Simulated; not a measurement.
**NbH2: biaxial against axial strain**

The task, for NbH2: map the energy over biaxial and axial strain.

Program: an electronic-structure code. Level of theory: DFT PBEsol, scalar-relativistic, plane waves, PAW. These are calculated values, not measurements.

**1. The system as given**

Symmetry: Fm-3m, No. 225, cubic system. Conventional cell: a = 4.563 Å, b = 4.563 Å, c = 4.563 Å, α = 90.00°, β = 90.00°, γ = 90.00°. Nb (site symmetry m-3m) is surrounded by 8 H at 1.98 Å. Around H (site symmetry -43m) lie 4 Nb at 1.98 Å.

Coordinates:

```cif
data_structure
_symmetry_space_group_name_H-M 'Fm-3m'
_symmetry_Int_Tables_number 225
_cell_length_a 4.5630
_cell_length_b 4.5630
_cell_length_c 4.5630
_cell_angle_alpha 90.000
_cell_angle_beta 90.000
_cell_angle_gamma 90.000
_cell_volume 95.01
loop_
_atom_site_label
_atom_site_type_symbol
_atom_site_symmetry_multiplicity
_atom_site_Wyckoff_symbol
_atom_site_fract_x
_atom_site_fract_y
_atom_site_fract_z
_atom_site_occupancy
Nb1 Nb 4 a 0.00000 0.00000 0.00000 1
H1 H 8 c 0.25000 0.75000 0.75000 1
```

The cell is taken as given, not relaxed at this level.

**2. Zero of energy**

The reference gives a free energy of -4527.6962 eV, pressure -5.33 GPa, largest force 0.000 eV/Å and gap on the mesh none (metal). It was computed beforehand with the settings of the runs below.

**3. Next: biaxial against axial strain**

The cell is strained by p along both x and y and by q along z, with fractional coordinates fixed.

**4. At p = -0.050, q = -0.050**

Input file input.yaml:

```yaml
crystal:
  lattice:
    - [0.0, 2.167425, 2.167425]
    - [2.167425, 0.0, 2.167425]
    - [2.167425, 2.167425, 0.0]
  atoms:
    - { symbol: Nb, position: [0.0, 0.0, 0.0] }
    - { symbol: H, position: [0.25, 0.25, 0.25] }
    - { symbol: H, position: [0.75, 0.75, 0.75] }
basis:
  ecutwfc: 420
kpoints:
  mp_grid: { grid: [18, 18, 18] }
hamiltonian:
  xc: pbesol
scf:
  occupations: { method: gaussian, width: 0.15 }
output:
  forces: true
  stress: true
  eigenvalues: true
```

Started as:

```sh
> dft run input.yaml --threads 1 --pin off --max-ram 2560MiB --backend cpu --events-out ev --progress --plain --runs-dir out
```

The program printed, shortened:

```text
Warning: RAYON_NUM_THREADS=1 ignored (pool sized by the plan → 1); use --threads N
[...]
Pseudopotentials: kind: paw
Pseudopotential: Nb, paw, valence charge 13, recommended cutoff 420 eV (normal), Nb.paw
Pseudopotential: H, paw, valence charge 1, recommended cutoff 420 eV (normal), H.paw
Functional definition: PBEsol
[...]
Crystal: 3 atoms, lattice volume = 20.364 Å³
Basis set: ecut = 420 eV, 411 PW (Γ), exchange–correlation on 48×48×48 points (8 copies of the dense FFT grid, shifted against one another)
Bands: 12, of which v1, the nominal top of the filled ones, is band 8 counted from 1 (7 counted from 0)
Symmetry: 48 space group operations
Space group: Fm-3m (ITA 225), of the structure as read, at distance tolerance 2.7e-5 Å
k-points: 195 of 5832
[...]
SCF iter   1: F=—  HF=-4527.476867 eV  |F-HF|=—  |Δ(HF+E_count)|=         —  Δρ=8.26e-3  dr2=6.85e-3  ethr=1.77e-3  ⟨swp⟩=5.0  Hψ=12247  notcnv=0
[...]
SCF iter   6: F=-4527.475378 eV  HF=-4527.475378 eV  |F-HF|=1.46e-10  |Δ(HF+E_count)|=   2.26e-9  Δρ=2.97e-6  dr2=4.89e-10  ethr=5.93e-11  ⟨swp⟩=2.3  Hψ=7720  notcnv=0
[...]
SCF converged after 6 iterations
Free energy (F): -4527.475378 eV
[...]
E sigma→0 (E₀):  -4527.470663 eV
Entropy (-TS):   -0.009430 eV (-3.143 meV/atom)
Fermi energy:    17.912005 eV
[...]
--- Forces (eV/Å), atoms counted from 1 ---
  atom   1  Nb    -0.00000000     0.00000000    -0.00000000
  atom   2  H     -0.00000000    -0.00000000     0.00000000
  atom   3  H     -0.00000000    -0.00000000     0.00000000
[...]
--- Stress (GPa, compression-positive) ---
       30.687358      -0.000000       0.000000
       -0.000000      30.687358       0.000000
        0.000000       0.000000      30.687358
  P = ⅓ Tr σ = 30.6874 GPa (306.874 kbar)
--- Band table (eV; the first three rows and the last of 195) ---
  k-point 0: bands = ["-37.2099", "-12.8533", "-12.8533", "-12.8533", "6.4394", "16.2790", "16.2790", "16.2790", "16.5949", "19.4868", "19.4868", "31.1381"]
[...]
```

It took 2.2 s on 1 thread of Arm Neoverse V2, shared host; peak memory 0.32 GiB.

**5. At p = -0.050, q = 0.000**

Edit input.yaml of step 4 so:

```diff
@@ -2,4 +2,4 @@
   lattice:
-    - [0.0, 2.167425, 2.167425]
-    - [2.167425, 0.0, 2.167425]
+    - [0.0, 2.167425, 2.2815]
+    - [2.167425, 0.0, 2.2815]
     - [2.167425, 2.167425, 0.0]
```

Started as:

```sh
> dft run input.yaml --threads 1 --pin off --max-ram 2560MiB --backend cpu --events-out ev --progress --plain --runs-dir out
```

The program printed, shortened:

```text
[...]
SCF converged after 6 iterations
Free energy (F): -4527.612854 eV
[...]
E sigma→0 (E₀):  -4527.607788 eV
Entropy (-TS):   -0.010133 eV (-3.378 meV/atom)
Fermi energy:    16.919532 eV
[...]
--- Forces (eV/Å), atoms counted from 1 ---
  atom   1  Nb    -0.00000000    -0.00000000    -0.00000000
  atom   2  H     -0.00000000     0.00000000     0.00000000
  atom   3  H     -0.00000000     0.00000000     0.00000000
[...]
--- Stress (GPa, compression-positive) ---
       18.773112       0.000000       0.000000
        0.000000      18.773112       0.000000
        0.000000       0.000000      11.041675
  P = ⅓ Tr σ = 16.1960 GPa (161.960 kbar)
--- Band table (eV; the first three rows and the last of 480) ---
  k-point 0: bands = ["-38.2648", "-14.0070", "-13.9563", "-13.9563", "5.6882", "15.1095", "15.5294", "15.5294", "15.7208", "17.9568", "18.7442", "29.6906"]
[...]
```

Wall time 4.9 s (1 thread of Arm Neoverse V2, shared host); peak memory 0.39 GiB.

**6. p = -0.050, q = 0.050**

Edit input.yaml of step 5 so:

```diff
@@ -2,4 +2,4 @@
   lattice:
-    - [0.0, 2.167425, 2.2815]
-    - [2.167425, 0.0, 2.2815]
+    - [0.0, 2.167425, 2.395575]
+    - [2.167425, 0.0, 2.395575]
     - [2.167425, 2.167425, 0.0]
```

Started as:

```sh
> dft run input.yaml --threads 1 --pin off --max-ram 2560MiB --backend cpu --events-out ev --progress --plain --runs-dir out
```

The program printed, shortened:

```text
Warning: RAYON_NUM_THREADS=1 ignored (pool sized by the plan → 1); use --threads N
[...]
[... 4 set-up lines as earlier in the session ...]
[...]
Crystal: 3 atoms, lattice volume = 22.508 Å³
Basis set: ecut = 420 eV, 445 PW (Γ), exchange–correlation on 48×48×48 points (8 copies of the dense FFT grid, shifted against one another)
Bands: 12, of which v1, the nominal top of the filled ones, is band 8 counted from 1 (7 counted from 0)
Symmetry: 16 space group operations
Space group: I4/mmm (ITA 139), of the structure as read, at distance tolerance 2.8e-5 Å
k-points: 480 of 5832
[...]
SCF iter   1: F=—  HF=-4527.633863 eV  |F-HF|=—  |Δ(HF+E_count)|=         —  Δρ=8.73e-3  dr2=8.72e-3  ethr=1.77e-3  ⟨swp⟩=5.0  Hψ=30276  notcnv=0
[...]
SCF iter   6: F=-4527.631706 eV  HF=-4527.631706 eV  |F-HF|=3.46e-9  |Δ(HF+E_count)|=   5.81e-9  Δρ=8.23e-6  dr2=6.16e-9  ethr=4.76e-10  ⟨swp⟩=2.7  Hψ=22029  notcnv=0
[...]
SCF converged after 6 iterations
Free energy (F): -4527.631706 eV
[...]
E sigma→0 (E₀):  -4527.625864 eV
Entropy (-TS):   -0.011685 eV (-3.895 meV/atom)
Fermi energy:    16.026228 eV
[...]
--- Forces (eV/Å), atoms counted from 1 ---
  atom   1  Nb    -0.00000000     0.00000000     0.00000000
  atom   2  H     -0.00000000    -0.00000000     0.00000000
  atom   3  H      0.00000000     0.00000000     0.00000000
[...]
--- Stress (GPa, compression-positive) ---
        9.547208       0.000000       0.000000
        0.000000       9.547208      -0.000000
        0.000000       0.000000      -4.752624
  P = ⅓ Tr σ = 4.7806 GPa (47.806 kbar)
--- Band table (eV; the first three rows and the last of 480) ---
  k-point 0: bands = ["-39.2376", "-15.0604", "-14.9603", "-14.9603", "5.0156", "14.0688", "14.8728", "14.8728", "14.9789", "16.5313", "18.0301", "27.8783"]
[...]
```

It took 5.3 s on 1 thread of Arm Neoverse V2, shared host; peak memory 0.39 GiB.

**7. Point p = 0.000, q = -0.050**

Edit input.yaml of step 6 so:

```diff
@@ -2,5 +2,5 @@
   lattice:
-    - [0.0, 2.167425, 2.395575]
-    - [2.167425, 0.0, 2.395575]
-    - [2.167425, 2.167425, 0.0]
+    - [0.0, 2.2815, 2.167425]
+    - [2.2815, 0.0, 2.167425]
+    - [2.2815, 2.2815, 0.0]
   atoms:
```

Started as:

```sh
> dft run input.yaml --threads 1 --pin off --max-ram 2560MiB --backend cpu --events-out ev --progress --plain --runs-dir out
```

The program printed, shortened:

```text
[...]
SCF converged after 6 iterations
Free energy (F): -4527.684057 eV
[...]
E sigma→0 (E₀):  -4527.678609 eV
Entropy (-TS):   -0.010896 eV (-3.632 meV/atom)
Fermi energy:    15.956692 eV
[...]
--- Forces (eV/Å), atoms counted from 1 ---
  atom   1  Nb    -0.00000000     0.00000000     0.00000000
  atom   2  H     -0.00000000    -0.00000000     0.00000000
  atom   3  H      0.00000000    -0.00000000    -0.00000000
[...]
--- Stress (GPa, compression-positive) ---
        1.972580       0.000000      -0.000000
        0.000000       1.972580      -0.000000
       -0.000000      -0.000000       9.005309
  P = ⅓ Tr σ = 4.3168 GPa (43.168 kbar)
--- Band table (eV; the first three rows and the last of 480) ---
  k-point 0: bands = ["-39.2861", "-15.0587", "-15.0587", "-15.0275", "4.9940", "14.3929", "14.3929", "14.7622", "14.8412", "16.9660", "17.5982", "28.6112"]
[...]
```

It took 4.9 s on 1 thread of Arm Neoverse V2, shared host; peak memory 0.39 GiB.

**8. At p = 0.000, q = 0.050**

Edit input.yaml of step 7 so:

```diff
@@ -2,4 +2,4 @@
   lattice:
-    - [0.0, 2.2815, 2.167425]
-    - [2.2815, 0.0, 2.167425]
+    - [0.0, 2.2815, 2.395575]
+    - [2.2815, 0.0, 2.395575]
     - [2.2815, 2.2815, 0.0]
```

Started as:

```sh
> dft run input.yaml --threads 1 --pin off --max-ram 2560MiB --backend cpu --events-out ev --progress --plain --runs-dir out
```

The program printed, shortened:

```text
[...]
SCF converged after 6 iterations
Free energy (F): -4527.611268 eV
[...]
E sigma→0 (E₀):  -4527.605157 eV
Entropy (-TS):   -0.012222 eV (-4.074 meV/atom)
Fermi energy:    14.183521 eV
[...]
--- Forces (eV/Å), atoms counted from 1 ---
  atom   1  Nb     0.00000000     0.00000000     0.00000000
  atom   2  H      0.00000000    -0.00000000     0.00000000
  atom   3  H      0.00000000    -0.00000000     0.00000000
[...]
--- Stress (GPa, compression-positive) ---
      -10.640088       0.000000       0.000000
        0.000000     -10.640088       0.000000
        0.000000       0.000000     -17.149982
  P = ⅓ Tr σ = -12.8101 GPa (-128.101 kbar)
--- Band table (eV; the first three rows and the last of 480) ---
  k-point 0: bands = ["-41.1814", "-17.0424", "-17.0072", "-17.0072", "3.7750", "12.6789", "13.0179", "13.0179", "13.2093", "15.0333", "15.6362", "26.2177"]
[...]
```

It took 5.4 s on 1 thread of Arm Neoverse V2, shared host; peak memory 0.4 GiB.

**9. At p = 0.050, q = -0.050**

Edit input.yaml of step 8 so:

```diff
@@ -2,5 +2,5 @@
   lattice:
-    - [0.0, 2.2815, 2.395575]
-    - [2.2815, 0.0, 2.395575]
-    - [2.2815, 2.2815, 0.0]
+    - [0.0, 2.395575, 2.167425]
+    - [2.395575, 0.0, 2.167425]
+    - [2.395575, 2.395575, 0.0]
   atoms:
```

Started as:

```sh
> dft run input.yaml --threads 1 --pin off --max-ram 2560MiB --backend cpu --events-out ev --progress --plain --runs-dir out
```

The program printed, shortened:

```text
[...]
SCF converged after 6 iterations
Free energy (F): -4527.567742 eV
[...]
E sigma→0 (E₀):  -4527.560945 eV
Entropy (-TS):   -0.013594 eV (-4.531 meV/atom)
Fermi energy:    14.250208 eV
[...]
--- Forces (eV/Å), atoms counted from 1 ---
  atom   1  Nb    -0.00000000     0.00000000    -0.00000000
  atom   2  H     -0.00000000     0.00000000     0.00000000
  atom   3  H     -0.00000000     0.00000000     0.00000000
[...]
--- Stress (GPa, compression-positive) ---
      -16.508473       0.000000       0.000000
        0.000000     -16.508473       0.000000
        0.000000       0.000000      -4.620142
  P = ⅓ Tr σ = -12.5457 GPa (-125.457 kbar)
--- Band table (eV; the first three rows and the last of 480) ---
  k-point 0: bands = ["-41.1347", "-16.9806", "-16.9806", "-16.9465", "3.7949", "12.7839", "12.7839", "13.3441", "13.4080", "14.8219", "15.7987", "26.4114"]
[...]
```

Run time: 5.5 s. Hardware: 1 thread of Arm Neoverse V2, shared host; peak memory 0.4 GiB.

**10. p = 0.050, q = 0.000**

Edit input.yaml of step 9 so:

```diff
@@ -2,4 +2,4 @@
   lattice:
-    - [0.0, 2.395575, 2.167425]
-    - [2.395575, 0.0, 2.167425]
+    - [0.0, 2.395575, 2.2815]
+    - [2.395575, 0.0, 2.2815]
     - [2.395575, 2.395575, 0.0]
```

Started as:

```sh
> dft run input.yaml --threads 1 --pin off --max-ram 2560MiB --backend cpu --events-out ev --progress --plain --runs-dir out
```

The program printed, shortened:

```text
Warning: RAYON_NUM_THREADS=1 ignored (pool sized by the plan → 1); use --threads N
[...]
[... 4 set-up lines as earlier in the session ...]
[...]
Crystal: 3 atoms, lattice volume = 26.186 Å³
Basis set: ecut = 420 eV, 535 PW (Γ), exchange–correlation on 48×48×48 points (8 copies of the dense FFT grid, shifted against one another)
Bands: 12, of which v1, the nominal top of the filled ones, is band 8 counted from 1 (7 counted from 0)
[... 1 set-up line as earlier in the session ...]
Space group: I4/mmm (ITA 139), of the structure as read, at distance tolerance 3.0e-5 Å
k-points: 480 of 5832
[...]
SCF iter   1: F=—  HF=-4527.490391 eV  |F-HF|=—  |Δ(HF+E_count)|=         —  Δρ=7.71e-3  dr2=1.00e-2  ethr=1.77e-3  ⟨swp⟩=5.0  Hψ=30304  notcnv=0
[...]
SCF iter   6: F=-4527.487529 eV  HF=-4527.487529 eV  |F-HF|=1.12e-10  |Δ(HF+E_count)|=   3.24e-8  Δρ=5.08e-6  dr2=1.95e-9  ethr=3.45e-10  ⟨swp⟩=2.7  Hψ=18480  notcnv=0
[...]
SCF converged after 6 iterations
Free energy (F): -4527.487529 eV
[...]
E sigma→0 (E₀):  -4527.480983 eV
Entropy (-TS):   -0.013092 eV (-4.364 meV/atom)
Fermi energy:    13.370984 eV
[...]
--- Forces (eV/Å), atoms counted from 1 ---
  atom   1  Nb    -0.00000000    -0.00000000     0.00000000
  atom   2  H      0.00000000     0.00000000     0.00000000
  atom   3  H      0.00000000     0.00000000     0.00000000
[...]
--- Stress (GPa, compression-positive) ---
      -20.806053       0.000000       0.000000
        0.000000     -20.806053      -0.000000
        0.000000      -0.000000     -14.821181
  P = ⅓ Tr σ = -18.8111 GPa (-188.111 kbar)
--- Band table (eV; the first three rows and the last of 480) ---
  k-point 0: bands = ["-42.0581", "-17.9288", "-17.9288", "-17.9077", "3.2387", "12.0656", "12.0656", "12.3649", "12.4560", "14.1928", "14.6821", "25.1087"]
[...]
```

It took 5.5 s on 1 thread of Arm Neoverse V2, shared host; peak memory 0.4 GiB.

**11. At p = 0.050, q = 0.050**

Edit input.yaml of step 10 so:

```diff
@@ -2,4 +2,4 @@
   lattice:
-    - [0.0, 2.395575, 2.2815]
-    - [2.395575, 0.0, 2.2815]
+    - [0.0, 2.395575, 2.395575]
+    - [2.395575, 0.0, 2.395575]
     - [2.395575, 2.395575, 0.0]
```

Started as:

```sh
> dft run input.yaml --threads 1 --pin off --max-ram 2560MiB --backend cpu --events-out ev --progress --plain --runs-dir out
```

The program printed, shortened:

```text
[...]
SCF converged after 6 iterations
Free energy (F): -4527.329645 eV
[...]
E sigma→0 (E₀):  -4527.322892 eV
Entropy (-TS):   -0.013507 eV (-4.502 meV/atom)
Fermi energy:    12.580987 eV
[...]
--- Forces (eV/Å), atoms counted from 1 ---
  atom   1  Nb    -0.00000000     0.00000000     0.00000000
  atom   2  H     -0.00000000     0.00000000    -0.00000000
  atom   3  H     -0.00000000     0.00000000     0.00000000
[...]
--- Stress (GPa, compression-positive) ---
      -23.541068       0.000000       0.000000
        0.000000     -23.541068      -0.000000
        0.000000      -0.000000     -23.541068
  P = ⅓ Tr σ = -23.5411 GPa (-235.411 kbar)
--- Band table (eV; the first three rows and the last of 195) ---
  k-point 0: bands = ["-42.9040", "-18.7888", "-18.7888", "-18.7888", "2.7389", "11.4404", "11.4404", "11.4404", "11.7034", "13.5957", "13.5957", "24.0013"]
[...]
```

Wall time 2.4 s (1 thread of Arm Neoverse V2, shared host); peak memory 0.33 GiB.

**12. p = -0.050, q = -0.025**

Edit input.yaml of step 11 so:

```diff
@@ -2,5 +2,5 @@
   lattice:
-    - [0.0, 2.395575, 2.395575]
-    - [2.395575, 0.0, 2.395575]
-    - [2.395575, 2.395575, 0.0]
+    - [0.0, 2.167425, 2.2244625]
+    - [2.167425, 0.0, 2.2244625]
+    - [2.167425, 2.167425, 0.0]
   atoms:
```

Started as:

```sh
> dft run input.yaml --threads 1 --pin off --max-ram 2560MiB --backend cpu --events-out ev --progress --plain --runs-dir out
```

The program printed, shortened:

```text
[...]
SCF converged after 6 iterations
Free energy (F): -4527.560551 eV
[...]
E sigma→0 (E₀):  -4527.555685 eV
Entropy (-TS):   -0.009730 eV (-3.243 meV/atom)
Fermi energy:    17.401929 eV
[...]
--- Forces (eV/Å), atoms counted from 1 ---
  atom   1  Nb    -0.00000000     0.00000000    -0.00000000
  atom   2  H      0.00000000     0.00000000     0.00000000
  atom   3  H      0.00000000     0.00000000     0.00000000
[...]
--- Stress (GPa, compression-positive) ---
       24.327433       0.000000       0.000000
        0.000000      24.327433       0.000000
        0.000000       0.000000      20.396320
  P = ⅓ Tr σ = 23.0171 GPa (230.171 kbar)
--- Band table (eV; the first three rows and the last of 480) ---
  k-point 0: bands = ["-37.7483", "-13.4435", "-13.4182", "-13.4182", "6.0533", "15.6766", "15.8911", "15.8911", "16.1392", "18.7105", "19.1117", "30.4862"]
[...]
```

Run time: 4.7 s. Hardware: 1 thread of Arm Neoverse V2, shared host; peak memory 0.38 GiB.

**13. At p = -0.050, q = 0.025**

Edit input.yaml of step 12 so:

```diff
@@ -2,4 +2,4 @@
   lattice:
-    - [0.0, 2.167425, 2.2244625]
-    - [2.167425, 0.0, 2.2244625]
+    - [0.0, 2.167425, 2.3385375]
+    - [2.167425, 0.0, 2.3385375]
     - [2.167425, 2.167425, 0.0]
```

Started as:

```sh
> dft run input.yaml --threads 1 --pin off --max-ram 2560MiB --backend cpu --events-out ev --progress --plain --runs-dir out
```

The program printed, shortened:

```text
[...]
SCF converged after 6 iterations
Free energy (F): -4527.635496 eV
[...]
E sigma→0 (E₀):  -4527.630136 eV
Entropy (-TS):   -0.010720 eV (-3.573 meV/atom)
Fermi energy:    16.461869 eV
[...]
--- Forces (eV/Å), atoms counted from 1 ---
  atom   1  Nb    -0.00000000    -0.00000000     0.00000000
  atom   2  H      0.00000000     0.00000000     0.00000000
  atom   3  H      0.00000000     0.00000000     0.00000000
[...]
--- Stress (GPa, compression-positive) ---
       13.885721       0.000000       0.000000
        0.000000      13.885721       0.000000
        0.000000       0.000000       2.655666
  P = ⅓ Tr σ = 10.1424 GPa (101.424 kbar)
--- Band table (eV; the first three rows and the last of 480) ---
  k-point 0: bands = ["-38.7608", "-14.5456", "-14.4697", "-14.4697", "5.3426", "14.5744", "15.1909", "15.1909", "15.3345", "17.2295", "18.3838", "28.7502"]
[...]
```

Wall time 5 s (1 thread of Arm Neoverse V2, shared host); peak memory 0.39 GiB.

**14. Point p = -0.025, q = -0.050**

Edit input.yaml of step 13 so:

```diff
@@ -2,5 +2,5 @@
   lattice:
-    - [0.0, 2.167425, 2.3385375]
-    - [2.167425, 0.0, 2.3385375]
-    - [2.167425, 2.167425, 0.0]
+    - [0.0, 2.2244625, 2.167425]
+    - [2.2244625, 0.0, 2.167425]
+    - [2.2244625, 2.2244625, 0.0]
   atoms:
```

Started as:

```sh
> dft run input.yaml --threads 1 --pin off --max-ram 2560MiB --backend cpu --events-out ev --progress --plain --runs-dir out
```

The program printed, shortened:

```text
[...]
SCF converged after 6 iterations
Free energy (F): -4527.627481 eV
[...]
E sigma→0 (E₀):  -4527.622422 eV
Entropy (-TS):   -0.010117 eV (-3.372 meV/atom)
Fermi energy:    16.898920 eV
[...]
--- Forces (eV/Å), atoms counted from 1 ---
  atom   1  Nb     0.00000000    -0.00000000     0.00000000
  atom   2  H      0.00000000     0.00000000     0.00000000
  atom   3  H     -0.00000000     0.00000000     0.00000000
[...]
--- Stress (GPa, compression-positive) ---
       14.814254       0.000000       0.000000
        0.000000      14.814254       0.000000
        0.000000       0.000000      18.579948
  P = ⅓ Tr σ = 16.0695 GPa (160.695 kbar)
--- Band table (eV; the first three rows and the last of 480) ---
  k-point 0: bands = ["-38.2781", "-13.9948", "-13.9948", "-13.9748", "5.6825", "15.2974", "15.2974", "15.4983", "15.6820", "18.1743", "18.5334", "29.8244"]
[...]
```

Run time: 4.8 s. Hardware: 1 thread of Arm Neoverse V2, shared host; peak memory 0.38 GiB.

**15. p = -0.025, q = 0.000**

Edit input.yaml of step 14 so:

```diff
@@ -2,4 +2,4 @@
   lattice:
-    - [0.0, 2.2244625, 2.167425]
-    - [2.2244625, 0.0, 2.167425]
+    - [0.0, 2.2244625, 2.2815]
+    - [2.2244625, 0.0, 2.2815]
     - [2.2244625, 2.2244625, 0.0]
```

Started as:

```sh
> dft run input.yaml --threads 1 --pin off --max-ram 2560MiB --backend cpu --events-out ev --progress --plain --runs-dir out
```

The program printed, shortened:

```text
[...]
SCF converged after 6 iterations
Free energy (F): -4527.697368 eV
[...]
E sigma→0 (E₀):  -4527.692038 eV
Entropy (-TS):   -0.010661 eV (-3.554 meV/atom)
Fermi energy:    15.935727 eV
[...]
--- Forces (eV/Å), atoms counted from 1 ---
  atom   1  Nb     0.00000000     0.00000000     0.00000000
  atom   2  H      0.00000000     0.00000000     0.00000000
  atom   3  H      0.00000000     0.00000000     0.00000000
[...]
--- Stress (GPa, compression-positive) ---
        5.439694       0.000000       0.000000
        0.000000       5.439694       0.000000
        0.000000       0.000000       1.774647
  P = ⅓ Tr σ = 4.2180 GPa (42.180 kbar)
--- Band table (eV; the first three rows and the last of 480) ---
  k-point 0: bands = ["-39.2992", "-15.0765", "-15.0555", "-15.0555", "4.9886", "14.3628", "14.5554", "14.5554", "14.8032", "17.1139", "17.4647", "28.5450"]
[...]
```

It took 4.9 s on 1 thread of Arm Neoverse V2, shared host; peak memory 0.39 GiB.

**16. Point p = -0.025, q = 0.050**

Edit input.yaml of step 15 so:

```diff
@@ -2,4 +2,4 @@
   lattice:
-    - [0.0, 2.2244625, 2.2815]
-    - [2.2244625, 0.0, 2.2815]
+    - [0.0, 2.2244625, 2.395575]
+    - [2.2244625, 0.0, 2.395575]
     - [2.2244625, 2.2244625, 0.0]
```

Started as:

```sh
> dft run input.yaml --threads 1 --pin off --max-ram 2560MiB --backend cpu --events-out ev --progress --plain --runs-dir out
```

The program printed, shortened:

```text
[...]
SCF converged after 6 iterations
Free energy (F): -4527.659793 eV
[...]
E sigma→0 (E₀):  -4527.653897 eV
Entropy (-TS):   -0.011792 eV (-3.931 meV/atom)
Fermi energy:    15.071960 eV
[...]
--- Forces (eV/Å), atoms counted from 1 ---
  atom   1  Nb     0.00000000    -0.00000000    -0.00000000
  atom   2  H      0.00000000     0.00000000     0.00000000
  atom   3  H     -0.00000000     0.00000000     0.00000000
[...]
--- Stress (GPa, compression-positive) ---
       -1.619367       0.000000       0.000000
        0.000000      -1.619367       0.000000
        0.000000       0.000000     -11.911642
  P = ⅓ Tr σ = -5.0501 GPa (-50.501 kbar)
--- Band table (eV; the first three rows and the last of 480) ---
  k-point 0: bands = ["-40.2388", "-16.0831", "-16.0201", "-16.0201", "4.3669", "13.3534", "13.9069", "13.9069", "14.0574", "15.7747", "16.7844", "27.1767"]
[...]
```

Run time: 5.3 s. Hardware: 1 thread of Arm Neoverse V2, shared host; peak memory 0.4 GiB.

[end of part 1 of 2]
